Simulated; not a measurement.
# AgBiSCl2: one candidate structure, part 3 of 3

Aim: relax AgBiSCl2 from this start, structure reported for this formula (Cmcm, No. 63), and see where it ends.

DFT PBE, scalar-relativistic, plane waves, PAW. Earlier steps stand in the parts before.

## (4) Full relaxation

The input, input.yaml:

```yaml
crystal:
  lattice:
    - [2.039327944, -7.0550337981, 0.0]
    - [2.039327944, 7.0550337981, 0.0]
    - [0.0, 0.0, 8.7166889888]
  atoms:
    - { symbol: Ag, position: [0.0, 0.0, 0.5] }
    - { symbol: Ag, position: [0.0, 0.0, 0.0] }
    - { symbol: Bi, position: [0.7082957237, 0.2917042763, 0.25] }
    - { symbol: Bi, position: [0.2917042763, 0.7082957237, 0.75] }
    - { symbol: S, position: [0.081966952, 0.918033048, 0.25] }
    - { symbol: S, position: [0.918033048, 0.081966952, 0.75] }
    - { symbol: Cl, position: [0.6589117049, 0.3410882951, 0.5620786041] }
    - { symbol: Cl, position: [0.3410882951, 0.6589117049, 0.0620786041] }
    - { symbol: Cl, position: [0.3410882951, 0.6589117049, 0.4379213959] }
    - { symbol: Cl, position: [0.6589117049, 0.3410882951, 0.9379213959] }
basis:
  ecutwfc: 420
kpoints:
  mp_grid: { grid: [8, 8, 4] }
hamiltonian:
  xc: pbe
scf:
  occupations: { method: gaussian, width: 0.02 }
output:
  forces: true
  stress: true
  eigenvalues: true
relax:
  adjacent_minimum: "off"
  f_tol: 0.01
  max_steps: 80
  cell: { stress_tol: 0.05 }
```

Run with:

```bash
$ dft run input.yaml --threads 1 --pin off --max-ram 2560MiB --backend cpu --events-out ev --progress --plain --runs-dir out
```

Output:

```text
Warning: RAYON_NUM_THREADS=1 ignored (pool sized by the plan → 1); use --threads N
Engine: dft, aarch64-unknown-linux-gnu
Pseudopotentials: kind: paw
Pseudopotential: Ag, paw, valence charge 19, recommended cutoff 420 eV (normal), Ag.paw
Pseudopotential: Bi, paw, valence charge 15, recommended cutoff 420 eV (normal), Bi.paw
Pseudopotential: S, paw, valence charge 6, recommended cutoff 420 eV (normal), S.paw
Pseudopotential: Cl, paw, valence charge 7, recommended cutoff 420 eV (normal), Cl.paw
Functional definition: PBE
  parameter kappa = 0.804
  parameter beta = 0.06672455060314922
  exchange = pbe_x(kappa = kappa, mu = beta*pi^2/3)
  correlation = pbe_c(beta = beta)
Crystal: 10 atoms, lattice volume = 250.823 Å³
Basis set: ecut = 420 eV, 4905 PW (Γ), exchange–correlation on 100×100×120 points (8 copies of the dense FFT grid, shifted against one another)
Bands: 65, of which v1, the nominal top of the filled ones, is band 54 counted from 1 (53 counted from 0)
Symmetry: 8 space group operations
Space group: Cmcm (ITA 63), of the structure as read, at distance tolerance 6.3e-5 Å
k-points: 63 of 256
Non-local potential: Ag, projectors of the file, l = 0: 3, l = 1: 2, l = 2: 2, l = 3: 1
Non-local potential: Bi, projectors of the file, l = 0: 2, l = 1: 2, l = 2: 2, l = 3: 2
Non-local potential: S, projectors of the file, l = 0: 2, l = 1: 2, l = 2: 2
Non-local potential: Cl, projectors of the file, l = 0: 2, l = 1: 2, l = 2: 2
PAW form: soft (Blöchl's): semilocal exchange-correlation on the pseudo side does not see the compensation charge
PAW one-centre angular grid: Ag, 590 points (default); XC on 64 Gauss nodes
PAW one-centre angular grid: Bi, 590 points (default); XC on 64 Gauss nodes
PAW one-centre angular grid: S, 110 points (default); XC on 64 Gauss nodes
PAW one-centre angular grid: Cl, 110 points (default); XC on 64 Gauss nodes
Initial density: superposition of atomic densities (neutral atoms: chi_scale 0, normalization atom), corrected by the library's trained network
Initial wavefunctions: pseudopotential atomic-orbital guess
Functional: x = pbe(κ = 0.804, μ = 0.2195149727645171), c = pbe(β = 0.06672455060314922)
SCF iter   1: F=—  HF=-46102.464612 eV  |F-HF|=—  |Δ(HF+E_count)|=         —  Δρ=1.67e-3  dr2=1.16e-2  ethr=1.77e-3  ⟨swp⟩=7.4  Hψ=15913  notcnv=0  defer=11
preconditioner: auto → Resta (q_TF=auto, 2.371 Å⁻¹)  ε∞=5.8  [insulator: Δε(μ)=1.049 eV  Ē_g=9.055 eV  σ=0.020 eV  W_gap=1.00  n_scr=62 (ndim 8)  ℏωp=19.9 eV  f_vac=0.056  D(μ)=0.00/eV (n_scr^D=0)  ε∞_Penn≈5.8]
SCF iter   2: F=—  HF=-46102.466888 eV  |F-HF|=—  |Δ(HF+E_count)|=   2.28e-3  Δρ=7.14e-4  dr2=1.14e-3  ethr=1.08e-5  ⟨swp⟩=2.1  Hψ=7440  notcnv=0  defer=246
SCF iter   3: F=—  HF=-46102.467366 eV  |F-HF|=—  |Δ(HF+E_count)|=   4.78e-4  Δρ=2.91e-4  dr2=1.96e-4  ethr=1.05e-6  ⟨swp⟩=2.2  Hψ=5860  notcnv=0  defer=246
SCF iter   4: F=—  HF=-46102.467502 eV  |F-HF|=—  |Δ(HF+E_count)|=   1.36e-4  Δρ=8.27e-5  dr2=1.80e-5  ethr=1.82e-7  ⟨swp⟩=2.0  Hψ=5919  notcnv=0  defer=246
SCF iter   5: F=—  HF=-46102.467746 eV  |F-HF|=—  |Δ(HF+E_count)|=   2.44e-4  Δρ=3.14e-5  dr2=2.75e-6  ethr=1.67e-8  ⟨swp⟩=2.0  Hψ=7125  notcnv=0  defer=246
SCF iter   6: F=—  HF=-46102.467747 eV  |F-HF|=—  |Δ(HF+E_count)|=   1.27e-6  Δρ=8.64e-6  dr2=3.10e-7  ethr=2.54e-9  ⟨swp⟩=2.0  Hψ=5671  notcnv=0  defer=246
SCF iter   7: F=-46102.467747 eV  HF=-46102.467747 eV  |F-HF|=2.96e-8  |Δ(HF+E_count)|=   3.65e-7  Δρ=2.84e-6  dr2=2.63e-8  ethr=9.26e-11  ⟨swp⟩=10.3  Hψ=17835  notcnv=0
SCF 1 converged in 7 iterations: F = -46102.467747 eV  dr2 = 2.63e-8
relax step   1: F+E_penalty+E_count = -46102.46774729 eV  Δ(F+E_penalty+E_count) = +0.000e0 eV  max|allowed force component| = 2.825e-2 eV/Å  Δτ_max = 0.0000 Å  P = +0.043 GPa  Ω = 250.823 Å³  (7 SCF iters, dr2 threshold 1.00e-7 eV, accepted)
Crystal: 10 atoms, lattice volume = 251.239 Å³
Basis set: ecut = 420 eV, 4913 PW (Γ), exchange–correlation on 100×100×120 points (8 copies of the dense FFT grid, shifted against one another)
Initial density: handed on by an earlier stage of this run
Initial wavefunctions: those handed on with the density
iter 1 solved again at ethr=2.61e-7 eV; its pass at ethr=3.10e-3 eV (dr2=2.81e-4 eV) is discarded
SCF iter   1: F=—  HF=-46102.468262 eV  |F-HF|=—  |Δ(HF+E_count)|=         —  Δρ=3.10e-4  dr2=2.15e-4  ethr=2.61e-7  ⟨swp⟩=3.0  Hψ=19635  notcnv=0
preconditioner: auto → Resta (q_TF=auto, 2.370 Å⁻¹)  ε∞=5.8  [insulator: Δε(μ)=1.055 eV  Ē_g=9.041 eV  σ=0.020 eV  W_gap=1.00  n_scr=62 (ndim 8)  ℏωp=19.9 eV  f_vac=0.058  D(μ)=0.00/eV (n_scr^D=0)  ε∞_Penn≈5.8]
SCF iter   2: F=—  HF=-46102.468220 eV  |F-HF|=—  |Δ(HF+E_count)|=   4.24e-5  Δρ=1.60e-4  dr2=4.92e-5  ethr=1.99e-7  ⟨swp⟩=2.2  Hψ=6989  notcnv=0
SCF iter   3: F=—  HF=-46102.468475 eV  |F-HF|=—  |Δ(HF+E_count)|=   2.55e-4  Δρ=4.90e-5  dr2=6.13e-6  ethr=4.55e-8  ⟨swp⟩=2.6  Hψ=7452  notcnv=0
SCF iter   4: F=—  HF=-46102.468475 eV  |F-HF|=—  |Δ(HF+E_count)|=   1.17e-7  Δρ=1.48e-5  dr2=6.61e-7  ethr=5.67e-9  ⟨swp⟩=2.0  Hψ=7345  notcnv=0
SCF iter   5: F=-46102.468475 eV  HF=-46102.468475 eV  |F-HF|=4.85e-8  |Δ(HF+E_count)|=   2.47e-7  Δρ=4.16e-6  dr2=5.06e-8  ethr=5.14e-11  ⟨swp⟩=4.8  Hψ=18223  notcnv=0
SCF 2 converged in 5 iterations: F = -46102.468475 eV  dr2 = 5.06e-8
relax step   2: F+E_penalty+E_count = -46102.46847490 eV  Δ(F+E_penalty+E_count) = -7.276e-4 eV  max|allowed force component| = 1.787e-2 eV/Å  Δτ_max = 0.0059 Å  P = -0.052 GPa  Ω = 251.239 Å³  energy of the carried Pulay correction = -6.299e-5 eV  (5 SCF iters, dr2 threshold 5.55e-8 eV, accepted)
Crystal: 10 atoms, lattice volume = 251.630 Å³
Basis set: ecut = 420 eV, 4921 PW (Γ), exchange–correlation on 100×100×120 points (8 copies of the dense FFT grid, shifted against one another)
iter 1 solved again at ethr=4.66e-7 eV; its pass at ethr=3.10e-3 eV (dr2=5.03e-4 eV) is discarded
SCF iter   1: F=—  HF=-46102.468606 eV  |F-HF|=—  |Δ(HF+E_count)|=         —  Δρ=4.07e-4  dr2=4.60e-4  ethr=4.66e-7  ⟨swp⟩=3.1  Hψ=18846  notcnv=0
preconditioner: auto → Resta (q_TF=auto, 2.370 Å⁻¹)  ε∞=5.8  [insulator: Δε(μ)=1.074 eV  Ē_g=9.039 eV  σ=0.020 eV  W_gap=1.00  n_scr=62 (ndim 8)  ℏωp=19.9 eV  f_vac=0.058  D(μ)=0.00/eV (n_scr^D=0)  ε∞_Penn≈5.8]
SCF iter   2: F=—  HF=-46102.468517 eV  |F-HF|=—  |Δ(HF+E_count)|=   8.88e-5  Δρ=1.93e-4  dr2=8.88e-5  ethr=4.26e-7  ⟨swp⟩=2.3  Hψ=6092  notcnv=0
SCF iter   3: F=—  HF=-46102.468598 eV  |F-HF|=—  |Δ(HF+E_count)|=   8.15e-5  Δρ=4.34e-5  dr2=5.84e-6  ethr=8.23e-8  ⟨swp⟩=2.0  Hψ=5731  notcnv=0
SCF iter   4: F=—  HF=-46102.468769 eV  |F-HF|=—  |Δ(HF+E_count)|=   1.71e-4  Δρ=1.74e-5  dr2=8.53e-7  ethr=5.41e-9  ⟨swp⟩=2.0  Hψ=5937  notcnv=0
SCF iter   5: F=—  HF=-46102.468769 eV  |F-HF|=—  |Δ(HF+E_count)|=   5.65e-8  Δρ=6.80e-6  dr2=1.50e-7  ethr=7.90e-10  ⟨swp⟩=2.0  Hψ=7374  notcnv=0
SCF iter   6: F=-46102.468769 eV  HF=-46102.468769 eV  |F-HF|=1.56e-8  |Δ(HF+E_count)|=   6.28e-8  Δρ=1.96e-6  dr2=1.61e-8  ethr=3.86e-11  ⟨swp⟩=5.4  Hψ=14286  notcnv=0
SCF 3 converged in 6 iterations: F = -46102.468769 eV  dr2 = 1.61e-8
relax step   3: F+E_penalty+E_count = -46102.46876928 eV  Δ(F+E_penalty+E_count) = -2.944e-4 eV  max|allowed force component| = 1.177e-2 eV/Å  Δτ_max = 0.0090 Å  P = -0.054 GPa  Ω = 251.630 Å³  energy of the carried Pulay correction = -1.220e-4 eV  (6 SCF iters, dr2 threshold 4.17e-8 eV, accepted)
Crystal: 10 atoms, lattice volume = 251.401 Å³
iter 1 solved again at ethr=3.97e-8 eV; its pass at ethr=3.10e-3 eV (dr2=4.29e-5 eV) is discarded
SCF iter   1: F=—  HF=-46102.468892 eV  |F-HF|=—  |Δ(HF+E_count)|=         —  Δρ=9.23e-5  dr2=3.14e-5  ethr=3.97e-8  ⟨swp⟩=3.0  Hψ=19265  notcnv=0
preconditioner: auto → Resta (q_TF=auto, 2.370 Å⁻¹)  ε∞=5.8  [insulator: Δε(μ)=1.077 eV  Ē_g=9.042 eV  σ=0.020 eV  W_gap=1.00  n_scr=62 (ndim 8)  ℏωp=19.9 eV  f_vac=0.058  D(μ)=0.00/eV (n_scr^D=0)  ε∞_Penn≈5.8]
SCF iter   2: F=—  HF=-46102.468979 eV  |F-HF|=—  |Δ(HF+E_count)|=   8.72e-5  Δρ=5.05e-5  dr2=9.15e-6  ethr=2.90e-8  ⟨swp⟩=1.1  Hψ=4099  notcnv=0
SCF iter   3: F=—  HF=-46102.468977 eV  |F-HF|=—  |Δ(HF+E_count)|=   1.61e-6  Δρ=1.42e-5  dr2=1.02e-6  ethr=8.47e-9  ⟨swp⟩=2.5  Hψ=6998  notcnv=0
SCF iter   4: F=—  HF=-46102.468977 eV  |F-HF|=—  |Δ(HF+E_count)|=   4.51e-8  Δρ=6.29e-6  dr2=1.17e-7  ethr=9.41e-10  ⟨swp⟩=2.0  Hψ=5821  notcnv=0
SCF iter   5: F=-46102.468977 eV  HF=-46102.468977 eV  |F-HF|=2.94e-9  |Δ(HF+E_count)|=   1.81e-8  Δρ=2.81e-6  dr2=2.10e-8  ethr=4.11e-11  ⟨swp⟩=6.0  Hψ=15324  notcnv=0
SCF 4 converged in 5 iterations: F = -46102.468977 eV  dr2 = 2.10e-8
relax step   4: F+E_penalty+E_count = -46102.46897737 eV  Δ(F+E_penalty+E_count) = -2.081e-4 eV  max|allowed force component| = 3.704e-3 eV/Å  Δτ_max = 0.0012 Å  P = -0.003 GPa  Ω = 251.401 Å³  energy of the carried Pulay correction = -8.745e-5 eV  (5 SCF iters, dr2 threshold 4.44e-8 eV, accepted)
Initial wavefunctions: pseudopotential atomic-orbital guess (no wavefunctions were taken with the density)
iter 1 solved again at ethr=2.07e-7 eV; its pass at ethr=3.10e-3 eV (dr2=2.24e-4 eV) is discarded
SCF iter   1: F=—  HF=-46102.468733 eV  |F-HF|=—  |Δ(HF+E_count)|=         —  Δρ=2.61e-5  dr2=8.58e-8  ethr=2.07e-7  ⟨swp⟩=4.0  Hψ=27658  notcnv=0
eigensolver tolerance schedule: the retry pair's looser diagonalisation over-reported the residual by 2609.66 of it (diagonalisation noise at 0.21 of the residual, at the tolerance the schedule requests for it); recorded, not acted on — ethr = c·dr2/N_el stays at c = 1.0e-1
preconditioner: auto → Resta (q_TF=auto, 2.370 Å⁻¹)  ε∞=5.8  [insulator: Δε(μ)=1.078 eV  Ē_g=9.043 eV  σ=0.020 eV  W_gap=1.00  n_scr=62 (ndim 8)  ℏωp=19.9 eV  f_vac=0.058  D(μ)=0.00/eV (n_scr^D=0)  ε∞_Penn≈5.8]
SCF iter   2: F=—  HF=-46102.469041 eV  |F-HF|=—  |Δ(HF+E_count)|=   3.09e-4  Δρ=1.32e-5  dr2=2.19e-8  ethr=7.95e-11  ⟨swp⟩=3.6  Hψ=10447  notcnv=0
SCF iter   3: F=—  HF=-46102.469052 eV  |F-HF|=—  |Δ(HF+E_count)|=   1.01e-5  Δρ=3.43e-6  dr2=3.53e-9  ethr=2.03e-11  ⟨swp⟩=2.0  Hψ=5847  notcnv=0
SCF iter   4: F=—  HF=-46102.469052 eV  |F-HF|=—  |Δ(HF+E_count)|=   6.76e-7  Δρ=4.61e-7  dr2=5.42e-10  ethr=3.27e-12  ⟨swp⟩=2.0  Hψ=5893  notcnv=0
SCF iter   5: F=-46102.469052 eV  HF=-46102.469052 eV  |F-HF|=1.16e-10  |Δ(HF+E_count)|=   6.74e-9  Δρ=1.61e-7  dr2=9.03e-11  ethr=1.00e-12  ⟨swp⟩=4.0  Hψ=16896  notcnv=0
SCF 5 converged in 5 iterations: F = -46102.469052 eV  dr2 = 9.03e-11
relax step   5: F+E_penalty+E_count = -46102.46905228 eV  Δ(F+E_penalty+E_count) = -7.491e-5 eV  max|allowed force component| = 3.701e-3 eV/Å  Δτ_max = 0.0000 Å  P = -0.003 GPa  Ω = 251.401 Å³  stress off target by 2.01e-2 GPa  SCF on the basis re-selected at this cell (its energy is not comparable with the rows above)  (5 SCF iters)
basis re-selected at this cell: Δ(F+E_penalty+E_count) = -7.491e-5 eV, ΔP = -0.000 GPa vs the last step (what re-selecting the basis moved, of the pressure what is left beyond the Pulay correction that the steps carried, after the strain that the cell walked since its last selection, with what the two solves' SCF thresholds leave and, on support functions, any second-order correction that the steps lacked; it is no measure of the basis error at this ecutwfc). This SCF's stress stands 2.01e-2 GPa from its target on what of the cell is left free (relax.cell.stress_tol is 5.00e-2 GPa) and its largest allowed force component is 3.70e-3 eV/Å (relax.f_tol is 1.00e-2 eV/Å): within both
SCF converged after 5 iterations
Free energy (F): -46102.469052 eV
Harris-Foulkes:  -46102.469052 eV  (|F-HF|=1.16e-10)
Internal energy: -46102.469052 eV  (E = F + TS)
E sigma→0 (E₀):  -46102.469052 eV
Fermi energy:    7.230623 eV
--- Per-component energies (eV) ---
  E_band       = -1106.221170
  E_kinetic    = 2511.006293
  E_local      = -11325.813255  (includes V_loc(G=0)·N_el)
  E_nonlocal   = 1461.206166
  E_hartree    = 4531.411090
  E_xc         = -1292.197732
  E_vxc        = -1416.642380  (∫ρ·V_xc dr)
  E_paw        = -32971.213702  (= ΣΔE_a)
  E_vpaw       = -1398.800723  (= ΣTr[D̂ρ^β])
  E_aug_tail   = 0.000141  (compensation charges beyond the density's cutoff)
  E_ewald      = -9016.868053
  E_smearing   = -0.000000  (= −TS)
  E_closure    = -0.000000  (closes the sum)
  Σ components = -46102.469052   (vs F -46102.469052, Δ=0.00e0)
--- Forces (eV/Å), atoms counted from 1 ---
  atom   1  Ag     0.00000000     0.00000000     0.00000000
  atom   2  Ag     0.00000000     0.00000000    -0.00000000
  atom   3  Bi     0.00000000    -0.00060942    -0.00000000
  atom   4  Bi    -0.00000000     0.00060942     0.00000000
  atom   5  S      0.00000000    -0.00178479    -0.00000000
  atom   6  S     -0.00000000     0.00178479     0.00000000
  atom   7  Cl     0.00000000     0.00022331    -0.00370052
  atom   8  Cl    -0.00000000    -0.00022331    -0.00370052
  atom   9  Cl    -0.00000000    -0.00022331     0.00370052
  atom  10  Cl     0.00000000     0.00022331     0.00370052
  max |Σ_I F_I| component: 1.73e-18 eV/Å
--- Stress (GPa, compression-positive) ---
        0.003102      -0.000000      -0.000000
       -0.000000       0.008936       0.000000
       -0.000000       0.000000      -0.020100
  P = ⅓ Tr σ = -0.0027 GPa (-0.027 kbar)
--- Band table (eV; the first three rows and the last of 63) ---
  k-point 0: bands = ["-83.4405", "-83.4405", "-47.0332", "-47.0327", "-46.9282", "-46.9282", "-46.9056", "-46.9056", "-16.5623", "-16.5617", "-16.5308", "-16.5283", "-16.5263", "-16.5241", "-16.5200", "-16.5193", "-16.5142", "-16.5140", "-8.5530", "-7.9806", "-7.8167", "-7.5456", "-6.4331", "-6.1847", "-3.1314", "-2.8441", "1.7161", "2.3262", "2.4012", "2.6892", "2.8031", "3.1328", "3.4693", "3.5753", "3.6177", "3.6642", "3.6744", "3.9788", "4.1024", "4.1316", "4.1896", "4.2478", "4.3751", "4.4480", "4.5433", "4.5450", "4.6433", "4.7361", "4.9730", "5.0255", "5.0459", "5.4389", "5.7633", "6.1661", "7.9504", "8.9451", "9.3924", "9.8625", "10.0675", "10.1116", "10.3384", "11.6391", "12.4454", "12.8417", "13.1857"]
  k-point 1: bands = ["-83.4405", "-83.4405", "-47.0331", "-47.0328", "-46.9282", "-46.9282", "-46.9056", "-46.9056", "-16.5623", "-16.5619", "-16.5304", "-16.5286", "-16.5260", "-16.5244", "-16.5199", "-16.5194", "-16.5141", "-16.5140", "-8.4894", "-8.0982", "-7.7736", "-7.5882", "-6.3543", "-6.1877", "-3.1005", "-2.8909", "1.8226", "1.9683", "2.5429", "2.5677", "2.8765", "3.0738", "3.3239", "3.3820", "3.6937", "3.7577", "3.8412", "3.8669", "4.0040", "4.2101", "4.2238", "4.3339", "4.3492", "4.5477", "4.5798", "4.6406", "4.6616", "4.6986", "5.0080", "5.1801", "5.3567", "5.3642", "5.7472", "5.9870", "8.2022", "8.8872", "9.4983", "9.5786", "9.7467", "10.0070", "10.3752", "11.1662", "12.6556", "12.9123", "13.3754"]
  k-point 2: bands = ["-83.4405", "-83.4405", "-47.0330", "-47.0330", "-46.9282", "-46.9282", "-46.9056", "-46.9056", "-16.5621", "-16.5621", "-16.5295", "-16.5295", "-16.5252", "-16.5252", "-16.5196", "-16.5196", "-16.5141", "-16.5141", "-8.3161", "-8.3161", "-7.6834", "-7.6834", "-6.2350", "-6.2350", "-3.0040", "-3.0040", "1.8448", "1.8448", "2.6573", "2.6573", "2.8895", "2.8895", "3.0854", "3.0854", "3.7701", "3.7701", "3.8026", "3.8026", "4.1976", "4.1976", "4.4657", "4.4657", "4.5669", "4.5669", "4.6406", "4.6406", "4.6585", "4.6585", "5.1599", "5.1599", "5.3003", "5.3003", "5.8829", "5.8829", "8.6396", "8.6396", "9.3787", "9.3787", "9.7532", "9.7532", "10.5724", "10.5724", "12.8864", "12.8864", "13.8213"]
  k-point 62: bands = ["-83.4405", "-83.4405", "-47.0330", "-47.0330", "-46.9282", "-46.9282", "-46.9056", "-46.9056", "-16.5621", "-16.5621", "-16.5295", "-16.5295", "-16.5252", "-16.5252", "-16.5196", "-16.5196", "-16.5141", "-16.5141", "-8.2853", "-8.2853", "-7.7184", "-7.7184", "-6.2488", "-6.2488", "-2.9731", "-2.9731", "1.7296", "1.7296", "2.7602", "2.7602", "3.2119", "3.2119", "3.4259", "3.4259", "3.5687", "3.5687", "3.6992", "3.6992", "3.8236", "3.8236", "4.0336", "4.0336", "4.2287", "4.2287", "4.7571", "4.7571", "5.0880", "5.0880", "5.2723", "5.2723", "5.2804", "5.2804", "6.3297", "6.3297", "8.4634", "8.4634", "8.9466", "8.9466", "9.5661", "9.5661", "11.3110", "11.3110", "12.3345", "12.3345", "13.4871"]
--- Relaxed structure (4 steps of the walk, 4 accepted, 1 SCFs on fresh bases) ---
  F+E_penalty+E_count = -46102.46905228 eV   max|allowed force component| = 3.701e-3 eV/Å   (the final SCF, on the basis selected at the relaxed cell)
  cell:  # Å, volume = 251.4008 Å³
    - [2.038462823800934, -7.094313136948289, 5.391524886817548e-34]
    - [2.038462823800934, 7.094313136948289, 2.159746256278054e-34]
    - [1.6138179790583163e-33, -1.9964758503814224e-34, 8.692076661311559]
  atoms:
    - { symbol: Ag, position: [2.6893617467300347e-21, -2.6893617467296593e-21, 0.5] }
    - { symbol: Ag, position: [2.689361746729915e-21, -2.689361746729779e-21, 3.7314701965801e-21] }
    - { symbol: Bi, position: [0.707757673614418, 0.292242326385582, 0.25] }
    - { symbol: Bi, position: [0.292242326385582, 0.707757673614418, 0.75] }
    - { symbol: S, position: [0.08163186945481143, 0.9183681305451885, 0.25] }
    - { symbol: S, position: [0.9183681305451885, 0.08163186945481143, 0.75] }
    - { symbol: Cl, position: [0.6594663197780983, 0.34053368022190167, 0.5630561717322834] }
    - { symbol: Cl, position: [0.34053368022190167, 0.6594663197780983, 0.06305617173228327] }
    - { symbol: Cl, position: [0.34053368022190167, 0.6594663197780983, 0.43694382826771666] }
    - { symbol: Cl, position: [0.6594663197780983, 0.34053368022190167, 0.9369438282677166] }
```

Run time: 4.6 min. Hardware: 1 thread of Arm Neoverse V2, shared host; peak memory 0.99 GiB.

The steps of the relaxation:

```
step  E - E(step 1) (eV/cell)  largest force component (eV/Å)  pressure (GPa)  volume (Å³)
   1                   0.0000                          0.0283            0.04       250.82
   2                  -0.0007                          0.0179           -0.05       251.24
   3                  -0.0010                          0.0118           -0.05       251.63
   4                  -0.0012                          0.0037            0.00       251.40
   5                  -0.0013                          0.0037            0.00       251.40
```

Step 1 is the start. Step 5 repeats the geometry before it on a plane-wave basis chosen anew for that cell, so its energy need not be comparable with the rows above.

Lengths and angles in the start's conventional setting:

|  | before | after | change |
| --- | --- | --- | --- |
| a (Å) | 4.079 | 4.077 | 0.0 % |
| b (Å) | 14.110 | 14.189 | +0.6 % |
| c (Å) | 8.717 | 8.692 | -0.3 % |
| volume (Å³/atom) | 25.08 | 25.14 | +0.2 % |
| shortest distance (Å) | 2.467 | 2.462 | -0.2 % |
| space group (0.01 Å) | Cmcm | Cmcm | same |

Forces and stress were held to the start's 8 operations: a distortion of lower symmetry was not tested.

## (5) Results

The summary covers parts 1 to 3. Changes of volume or cell count from the first structure of part 1.

Formation energies count from the elements, computed with the same settings in runs not shown here.

```
                          quantity                                                                       value
               cell (conventional)  a = 4.077 Å, b = 14.189 Å, c = 8.692 Å, α = 90.00°, β = 90.00°, γ = 90.00°
                       space group                                                               Cmcm (No. 63)
                            volume                                                               25.14 Å³/atom
                   gap on the mesh                                                                     1.08 eV
formation energy from the elements                                                              -0.637 eV/atom
```

**Reading.** The space group stayed Cmcm, and from the first guess the volume went from 24.02 to 25.14 Å³/atom. With -0.64 eV/atom it lies under the elements, which doesn't yet make it stable against other compounds of them. These runs have no spin-orbit coupling; with Bi it would split and shift bands.

These are semilocal Kohn-Sham gaps, which aren't the measured quantity. Such gaps usually fall short of the measured ones; spin-orbit coupling, left out here, narrows gaps with Bi, so the two errors partly cancel. The cell is layered and no dispersion term is used, so the spacing and stiffness across the layers are uncertain.
